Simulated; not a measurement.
**F: energies, forces and stress near the listed structure**

A set of self-consistent runs on F under moves of single atoms, further strains and shifts, swapped elements, distortions that keep the symmetry, to map its energy surface near the listed cell.

Program: an electronic-structure code. Level of theory: DFT PBE, scalar-relativistic, plane waves, PAW. These are calculated values, not measurements.

1 further run of the same task is left out (set aside as unsound or not needed).

**1. The starting structure**

Symmetry: C2/m, No. 12, monoclinic system. The conventional cell has a = 5.500 Å, b = 3.280 Å, c = 7.284 Å, α = 90.00°, β = 102.17°, γ = 90.00°. Around F (site symmetry m) lie 1 F at 1.44 Å. Around F (site symmetry m) lie 1 F at 1.45 Å.

As a file:

```cif
data_structure
_symmetry_space_group_name_H-M 'C2/m'
_symmetry_Int_Tables_number 12
_cell_length_a 5.5000
_cell_length_b 3.2800
_cell_length_c 7.2838
_cell_angle_alpha 90.000
_cell_angle_beta 102.174
_cell_angle_gamma 90.000
_cell_volume 128.45
loop_
_atom_site_label
_atom_site_type_symbol
_atom_site_symmetry_multiplicity
_atom_site_Wyckoff_symbol
_atom_site_fract_x
_atom_site_fract_y
_atom_site_fract_z
_atom_site_occupancy
F1 F 4 i 0.05040 0.00000 0.09960 1
F2 F 4 i 0.50500 0.00000 0.60000 1
```

The structure comes from the Crystallography Open Database.

**2. A single atom displaced**

The change: atom 2 (F) moved by 0.04 Å.

The input, input.yaml:

```yaml
crystal:
  lattice:
    - [2.75, -1.64, 0.0]
    - [2.75, 1.64, 0.0]
    - [-1.53601, 0.0, 7.12002]
  atoms:
    - { symbol: F, position: [0.0504, 0.0504, 0.0996] }
    - { symbol: F, position: [0.9499742671, 0.93601695, 0.8972202337] }
    - { symbol: F, position: [0.505, 0.505, 0.6] }
    - { symbol: F, position: [0.495, 0.495, 0.4] }
basis:
  ecutwfc: 420
kpoints:
  mp_grid: { grid: [10, 10, 4] }
hamiltonian:
  xc: pbe
scf:
  occupations: { method: gaussian, width: 0.02 }
output:
  forces: true
  stress: true
  eigenvalues: true
  populations: true
```

The run is started by

```console
> dft run input.yaml --threads 1 --pin off --max-ram 1331MiB --backend cpu --events-out ev --progress --plain --runs-dir out
```

Output, cut to the lines that bear on the results:

```text
Warning: RAYON_NUM_THREADS=1 ignored (pool sized by the plan → 1); use --threads N
[...]
Pseudopotentials: kind: paw
Pseudopotential: F, paw, valence charge 7, recommended cutoff 420 eV (normal), F.paw
Functional definition: PBE
[...]
Crystal: 4 atoms, lattice volume = 64.223 Å³
Basis set: ecut = 420 eV, 1289 PW (Γ), exchange–correlation on 48×48×100 points (8 copies of the dense FFT grid, shifted against one another)
Bands: 18, of which v1, the nominal top of the filled ones, is band 14 counted from 1 (13 counted from 0)
Symmetry: 1 space group operations
Space group: P1 (ITA 1), of the structure as read, at distance tolerance 4.0e-5 Å
k-points: 204 of 400 (time reversal used)
[...]
SCF iter   1: F=—  HF=-3222.361935 eV  |F-HF|=—  |Δ(HF+E_count)|=         —  Δρ=2.43e-3  dr2=1.42e-3  ethr=1.77e-3  ⟨swp⟩=4.5  Hψ=15340  notcnv=0
[...]
SCF iter   7: F=-3222.365931 eV  HF=-3222.365931 eV  |F-HF|=1.96e-8  |Δ(HF+E_count)|=   3.35e-7  Δρ=1.10e-5  dr2=3.27e-8  ethr=3.57e-10  ⟨swp⟩=2.1  Hψ=13587  notcnv=0
[...]
SCF converged after 7 iterations
Free energy (F): -3222.365931 eV
[...]
E sigma→0 (E₀):  -3222.365931 eV
Fermi energy:    -2.604918 eV
[...]
--- Forces (eV/Å), atoms counted from 1 ---
  atom   1  F     -0.27556829    -0.02541936    -1.46200183
  atom   2  F      0.27553128     0.02621264     1.46759732
  atom   3  F      0.16637582    -0.00269960    -0.90591918
  atom   4  F     -0.16633668     0.00190675     0.90013323
[...]
--- Stress (GPa, compression-positive) ---
        0.545430      -0.018351      -0.514854
       -0.018352       0.785220      -0.086972
       -0.514864      -0.086970      -7.940081
  P = ⅓ Tr σ = -2.2031 GPa (-22.031 kbar)
--- Band table (eV; the first three rows and the last of 204) ---
  k-point 0: bands = ["-28.1078", "-27.8073", "-22.6383", "-22.2863", "-10.1216", "-9.2528", "-6.7818", "-6.7112", "-6.5619", "-6.5550", "-3.9542", "-3.8958", "-3.7698", "-3.6948", "-1.5151", "-0.4112", "5.5411", "7.6152"]
[...]
--- Löwdin populations: 4 sites ---
  site symbol       q [e]
     0      F      6.9882
     1      F      6.9878
     2      F      6.9854
     3      F      6.9858
  spilling = 0.001887 (of n_electrons = 28.000000)
```

It took 46 s on 1 thread of an x86-64 CPU, shared host; peak memory 0.49 GiB.

By site:

```tsv
atom	Löwdin electrons
F1	6.99
F2	6.99
F3	6.99
F4	6.99
```

Sizes of the forces (eV/Å): F1 1.49, F2 1.49, F3 0.92, F4 0.92.

**3. A distortion of lower symmetry**

What differs from the listed cell: strain xx, yy, zz, yz, xz, xy = +2.5, +1.2, +0.8, +0.1, -0.3, -0.7 %; atoms moved by 0.10 Å root mean square, at most 0.13 Å.

The input, input.yaml:

```yaml
crystal:
  lattice:
    - [2.8294779, -1.6777906, -0.0105099]
    - [2.8069771, 1.6400606, -0.0067051]
    - [-1.5964040707, 0.0187962518, 7.1823574729]
  atoms:
    - { symbol: F, position: [0.0548187986, 0.0325381732, 0.1020168773] }
    - { symbol: F, position: [0.9451812014, 0.9674618268, 0.8979831227] }
    - { symbol: F, position: [0.5061840955, 0.4662271526, 0.5905536259] }
    - { symbol: F, position: [0.4938159045, 0.5337728474, 0.4094463741] }
basis:
  ecutwfc: 420
kpoints:
  mp_grid: { grid: [10, 10, 4] }
hamiltonian:
  xc: pbe
scf:
  occupations: { method: gaussian, width: 0.02 }
output:
  forces: true
  stress: true
  eigenvalues: true
```

The run is started by

```console
> dft run input.yaml --threads 1 --pin off --max-ram 1331MiB --backend cpu --events-out ev --progress --plain --runs-dir out
```

Output:

```text
Warning: RAYON_NUM_THREADS=1 ignored (pool sized by the plan → 1); use --threads N
Engine: dft, x86_64-unknown-linux-gnu
Pseudopotentials: kind: paw
Pseudopotential: F, paw, valence charge 7, recommended cutoff 420 eV (normal), F.paw
Functional definition: PBE
  parameter kappa = 0.804
  parameter beta = 0.06672455060314922
  exchange = pbe_x(kappa = kappa, mu = beta*pi^2/3)
  correlation = pbe_c(beta = beta)
Crystal: 4 atoms, lattice volume = 67.110 Å³
Basis set: ecut = 420 eV, 1345 PW (Γ), exchange–correlation on 48×48×100 points (8 copies of the dense FFT grid, shifted against one another)
Bands: 18, of which v1, the nominal top of the filled ones, is band 14 counted from 1 (13 counted from 0)
Symmetry: 2 space group operations
Space group: P-1 (ITA 2), of the structure as read, at distance tolerance 4.1e-5 Å
k-points: 204 of 400
Non-local potential: F, projectors of the file, l = 0: 2, l = 1: 2, l = 2: 1
PAW form: soft (Blöchl's): semilocal exchange-correlation on the pseudo side does not see the compensation charge
PAW one-centre angular grid: F, 110 points (default); XC on 64 Gauss nodes
Initial density: superposition of atomic densities (neutral atoms: chi_scale 0, normalization atom), corrected by the library's trained network
Initial wavefunctions: pseudopotential atomic-orbital guess
Functional: x = pbe(κ = 0.804, μ = 0.2195149727645171), c = pbe(β = 0.06672455060314922)
SCF iter   1: F=—  HF=-3222.347832 eV  |F-HF|=—  |Δ(HF+E_count)|=         —  Δρ=3.29e-3  dr2=4.96e-3  ethr=1.77e-3  ⟨swp⟩=5.3  Hψ=17104  notcnv=0
preconditioner: auto → none  [insulator: Δε(μ)=2.355 eV  Ē_g=15.953 eV  σ=0.020 eV  W_gap=1.00  n_scr=16 (ndim 8)  ℏωp=24.0 eV  f_vac=0.345  D(μ)=0.00/eV (n_scr^D=0)  ε∞_Penn≈3.3]
SCF iter   2: F=—  HF=-3222.347698 eV  |F-HF|=—  |Δ(HF+E_count)|=   1.34e-4  Δρ=1.54e-3  dr2=5.08e-4  ethr=1.77e-5  ⟨swp⟩=2.0  Hψ=8325  notcnv=0
SCF iter   3: F=—  HF=-3222.348146 eV  |F-HF|=—  |Δ(HF+E_count)|=   4.48e-4  Δρ=6.07e-4  dr2=7.39e-5  ethr=1.82e-6  ⟨swp⟩=3.0  Hψ=7258  notcnv=0
SCF iter   4: F=—  HF=-3222.348280 eV  |F-HF|=—  |Δ(HF+E_count)|=   1.34e-4  Δρ=8.31e-5  dr2=1.53e-6  ethr=2.64e-7  ⟨swp⟩=2.0  Hψ=6344  notcnv=0
SCF iter   5: F=—  HF=-3222.348284 eV  |F-HF|=—  |Δ(HF+E_count)|=   3.72e-6  Δρ=2.98e-5  dr2=1.56e-7  ethr=5.47e-9  ⟨swp⟩=2.0  Hψ=6526  notcnv=0
SCF iter   6: F=-3222.348284 eV  HF=-3222.348284 eV  |F-HF|=6.19e-9  |Δ(HF+E_count)|=   2.61e-7  Δρ=5.55e-6  dr2=5.77e-9  ethr=3.57e-10  ⟨swp⟩=5.0  Hψ=13624  notcnv=0
SCF 1 converged in 6 iterations: F = -3222.348284 eV  dr2 = 5.77e-9
SCF converged after 6 iterations
Free energy (F): -3222.348284 eV
Harris-Foulkes:  -3222.348284 eV  (|F-HF|=6.19e-9)
Internal energy: -3222.348284 eV  (E = F + TS)
E sigma→0 (E₀):  -3222.348284 eV
Fermi energy:    -2.700172 eV
--- Per-component energies (eV) ---
  E_band       = -336.727120
  E_kinetic    = 806.990292
  E_local      = -2889.198080  (includes V_loc(G=0)·N_el)
  E_nonlocal   = 293.549347
  E_hartree    = 1054.437472
  E_xc         = -312.299642
  E_vxc        = -399.911579  (∫ρ·V_xc dr)
  E_paw        = -796.325930  (= ΣΔE_a)
  E_vpaw       = -257.042335  (= ΣTr[D̂ρ^β])
  E_aug_tail   = 0.008174  (compensation charges beyond the density's cutoff)
  E_ewald      = -1379.509918
  E_smearing   = -0.000000  (= −TS)
  E_closure    = 0.000000  (closes the sum)
  Σ components = -3222.348284   (vs F -3222.348284, Δ=0.00e0)
--- Forces (eV/Å), atoms counted from 1 ---
  atom   1  F     -0.17860198     0.11068611    -1.67213086
  atom   2  F      0.17860198    -0.11068611     1.67213086
  atom   3  F     -0.39334009    -0.09314428     1.28129192
  atom   4  F      0.39334009     0.09314428    -1.28129192
  max |Σ_I F_I| component: 0.00e0 eV/Å
--- Stress (GPa, compression-positive) ---
        0.924059       0.222385      -1.980525
        0.222384       0.652799      -0.076326
       -1.980530      -0.076331      -1.469857
  P = ⅓ Tr σ = 0.0357 GPa (0.357 kbar)
--- Band table (eV; the first three rows and the last of 204) ---
  k-point 0: bands = ["-29.2437", "-27.9036", "-22.7616", "-22.2379", "-10.5209", "-9.5821", "-7.4334", "-7.3938", "-6.7768", "-6.7506", "-4.1328", "-4.0513", "-3.9799", "-3.8272", "-1.5732", "0.1427", "5.1224", "7.3040"]
  k-point 1: bands = ["-29.2432", "-27.9047", "-22.7422", "-22.2583", "-10.4418", "-9.6756", "-7.4299", "-7.3899", "-6.7830", "-6.7498", "-4.1040", "-4.0513", "-3.9843", "-3.8519", "-1.4920", "0.0512", "5.3392", "6.6836"]
  k-point 2: bands = ["-29.2427", "-27.9059", "-22.7209", "-22.2805", "-10.3372", "-9.7939", "-7.4261", "-7.3860", "-6.7893", "-6.7489", "-4.0689", "-4.0468", "-3.9932", "-3.8824", "-1.4018", "-0.0481", "5.8834", "5.9345"]
  k-point 203: bands = ["-29.1564", "-27.8242", "-22.6527", "-22.2472", "-10.2980", "-9.7247", "-8.1582", "-7.6156", "-7.5160", "-6.9580", "-4.4929", "-4.1767", "-4.1602", "-3.9358", "-1.2872", "0.0671", "9.5515", "9.8167"]
```

Wall time 25 s (1 thread of an x86-64 CPU, shared host); peak memory 0.46 GiB.

Sizes of the forces (eV/Å): F1 1.69, F2 1.69, F3 1.34, F4 1.34.

**4. One element swapped, cell strained: F → Cl, first probe**

Against the listed cell: Cl takes all sites of F, and lengths are scaled by 1.474 as a first guess of the size; strain xx, yy, zz, yz, xz, xy = -4.2, -6.3, -0.8, +0.0, +4.0, +0.0 %; atoms moved by 0.10 Å root mean square, at most 0.12 Å.

The input, input.yaml:

```yaml
crystal:
  lattice:
    - [3.8840015789, -2.2637109895, 0.1621052632]
    - [3.8840015789, 2.2637109895, 0.1621052632]
    - [-1.7496991089, 0.0, 10.3137690992]
  atoms:
    - { symbol: Cl, position: [0.048444232, 0.048444232, 0.08875975] }
    - { symbol: Cl, position: [0.951555768, 0.951555768, 0.91124025] }
    - { symbol: Cl, position: [0.4830008869, 0.4830008869, 0.5971000171] }
    - { symbol: Cl, position: [0.5169991131, 0.5169991131, 0.4028999829] }
basis:
  ecutwfc: 420
kpoints:
  mp_grid: { grid: [6, 6, 2] }
hamiltonian:
  xc: pbe
scf:
  occupations: { method: gaussian, width: 0.1 }
output:
  forces: true
  stress: true
  eigenvalues: true
```

The run is started by

```console
> dft run input.yaml --threads 1 --pin off --max-ram 1331MiB --backend cpu --events-out ev --progress --plain --runs-dir out
```

Output, cut to the lines that bear on the results:

```text
Warning: RAYON_NUM_THREADS=1 ignored (pool sized by the plan → 1); use --threads N
[...]
Pseudopotentials: kind: paw
Pseudopotential: Cl, paw, valence charge 7, recommended cutoff 420 eV (normal), Cl.paw
Functional definition: PBE
[...]
Crystal: 4 atoms, lattice volume = 182.647 Å³
Basis set: ecut = 420 eV, 3555 PW (Γ), exchange–correlation on 64×64×144 points (8 copies of the dense FFT grid, shifted against one another)
Bands: 18, of which v1, the nominal top of the filled ones, is band 14 counted from 1 (13 counted from 0)
Symmetry: 4 space group operations
Space group: C2/m (ITA 12), of the structure as read, at distance tolerance 5.7e-5 Å
k-points: 26 of 72
[...]
SCF iter   1: F=—  HF=-4317.746563 eV  |F-HF|=—  |Δ(HF+E_count)|=         —  Δρ=1.60e-3  dr2=7.85e-3  ethr=1.77e-3  ⟨swp⟩=6.2  Hψ=2717  notcnv=0
[...]
SCF iter   6: F=-4317.743258 eV  HF=-4317.743258 eV  |F-HF|=1.37e-8  |Δ(HF+E_count)|=   3.58e-7  Δρ=5.25e-6  dr2=8.74e-8  ethr=3.57e-10  ⟨swp⟩=5.0  Hψ=2664  notcnv=0
[...]
SCF converged after 6 iterations
Free energy (F): -4317.743258 eV
[...]
E sigma→0 (E₀):  -4317.743258 eV
Fermi energy:    -1.307946 eV
[...]
--- Forces (eV/Å), atoms counted from 1 ---
  atom   1  Cl     0.49787926    -0.00000000     2.07066611
  atom   2  Cl    -0.49787926     0.00000000    -2.07066611
  atom   3  Cl     0.34502423     0.00000000    -1.09517608
  atom   4  Cl    -0.34502423    -0.00000000     1.09517608
[...]
--- Stress (GPa, compression-positive) ---
       -0.039168       0.000000       1.399885
        0.000000      -0.032757       0.000000
        1.399884       0.000000       1.148506
  P = ⅓ Tr σ = 0.3589 GPa (3.589 kbar)
--- Band table (eV; the first three rows and the last of 26) ---
  k-point 0: bands = ["-19.5166", "-18.2462", "-14.7565", "-14.4211", "-7.5745", "-6.9508", "-5.4026", "-5.3782", "-4.6896", "-4.6789", "-2.5581", "-2.5564", "-2.3660", "-2.2861", "-0.3310", "1.1659", "3.4686", "4.0719"]
[...]
```

Run time: 9.3 s. Hardware: 1 thread of an x86-64 CPU, shared host; peak memory 0.4 GiB.

**5. Substitution of an element, cell strained: F → Cl**

Changes to input.yaml since step 4:

```diff
@@ -13,3 +13,3 @@
 kpoints:
-  mp_grid: { grid: [6, 6, 2] }
+  mp_grid: { grid: [8, 8, 4] }
 hamiltonian:
@@ -17,3 +17,3 @@
 scf:
-  occupations: { method: gaussian, width: 0.1 }
+  occupations: { method: gaussian, width: 0.02 }
 output:
```

The run is started by

```console
> dft run input.yaml --threads 1 --pin off --max-ram 1331MiB --backend cpu --events-out ev --progress --plain --runs-dir out
```

Output, cut to the lines that bear on the results:

```text
Warning: RAYON_NUM_THREADS=1 ignored (pool sized by the plan → 1); use --threads N
[...]
Pseudopotentials: kind: paw
Pseudopotential: Cl, paw, valence charge 7, recommended cutoff 420 eV (normal), Cl.paw
Functional definition: PBE
[...]
Crystal: 4 atoms, lattice volume = 182.647 Å³
Basis set: ecut = 420 eV, 3555 PW (Γ), exchange–correlation on 64×64×144 points (8 copies of the dense FFT grid, shifted against one another)
Bands: 18, of which v1, the nominal top of the filled ones, is band 14 counted from 1 (13 counted from 0)
Symmetry: 4 space group operations
Space group: C2/m (ITA 12), of the structure as read, at distance tolerance 5.7e-5 Å
k-points: 78 of 256
[...]
SCF iter   1: F=—  HF=-4317.746499 eV  |F-HF|=—  |Δ(HF+E_count)|=         —  Δρ=1.60e-3  dr2=7.87e-3  ethr=1.77e-3  ⟨swp⟩=6.7  Hψ=8113  notcnv=0
[...]
SCF iter   7: F=-4317.743274 eV  HF=-4317.743274 eV  |F-HF|=3.66e-9  |Δ(HF+E_count)|=   1.35e-8  Δρ=1.46e-6  dr2=6.00e-9  ethr=3.57e-10  ⟨swp⟩=5.9  Hψ=6029  notcnv=0
[...]
SCF converged after 7 iterations
Free energy (F): -4317.743274 eV
[...]
E sigma→0 (E₀):  -4317.743274 eV
Fermi energy:    -1.308476 eV
[...]
--- Forces (eV/Å), atoms counted from 1 ---
  atom   1  Cl     0.49782516    -0.00000000     2.07046069
  atom   2  Cl    -0.49782516     0.00000000    -2.07046069
  atom   3  Cl     0.34494275     0.00000000    -1.09489328
  atom   4  Cl    -0.34494275    -0.00000000     1.09489328
[...]
--- Stress (GPa, compression-positive) ---
       -0.039240       0.000000       1.399800
        0.000000      -0.032918       0.000000
        1.399800       0.000000       1.148436
  P = ⅓ Tr σ = 0.3588 GPa (3.588 kbar)
--- Band table (eV; the first three rows and the last of 78) ---
  k-point 0: bands = ["-19.5166", "-18.2462", "-14.7565", "-14.4210", "-7.5744", "-6.9508", "-5.4025", "-5.3781", "-4.6896", "-4.6789", "-2.5581", "-2.5564", "-2.3658", "-2.2860", "-0.3309", "1.1660", "3.4687", "4.0719"]
[...]
```

Run time: 26 s. Hardware: 1 thread of an x86-64 CPU, shared host; peak memory 0.51 GiB.

(Continued in part 2 of 2.)
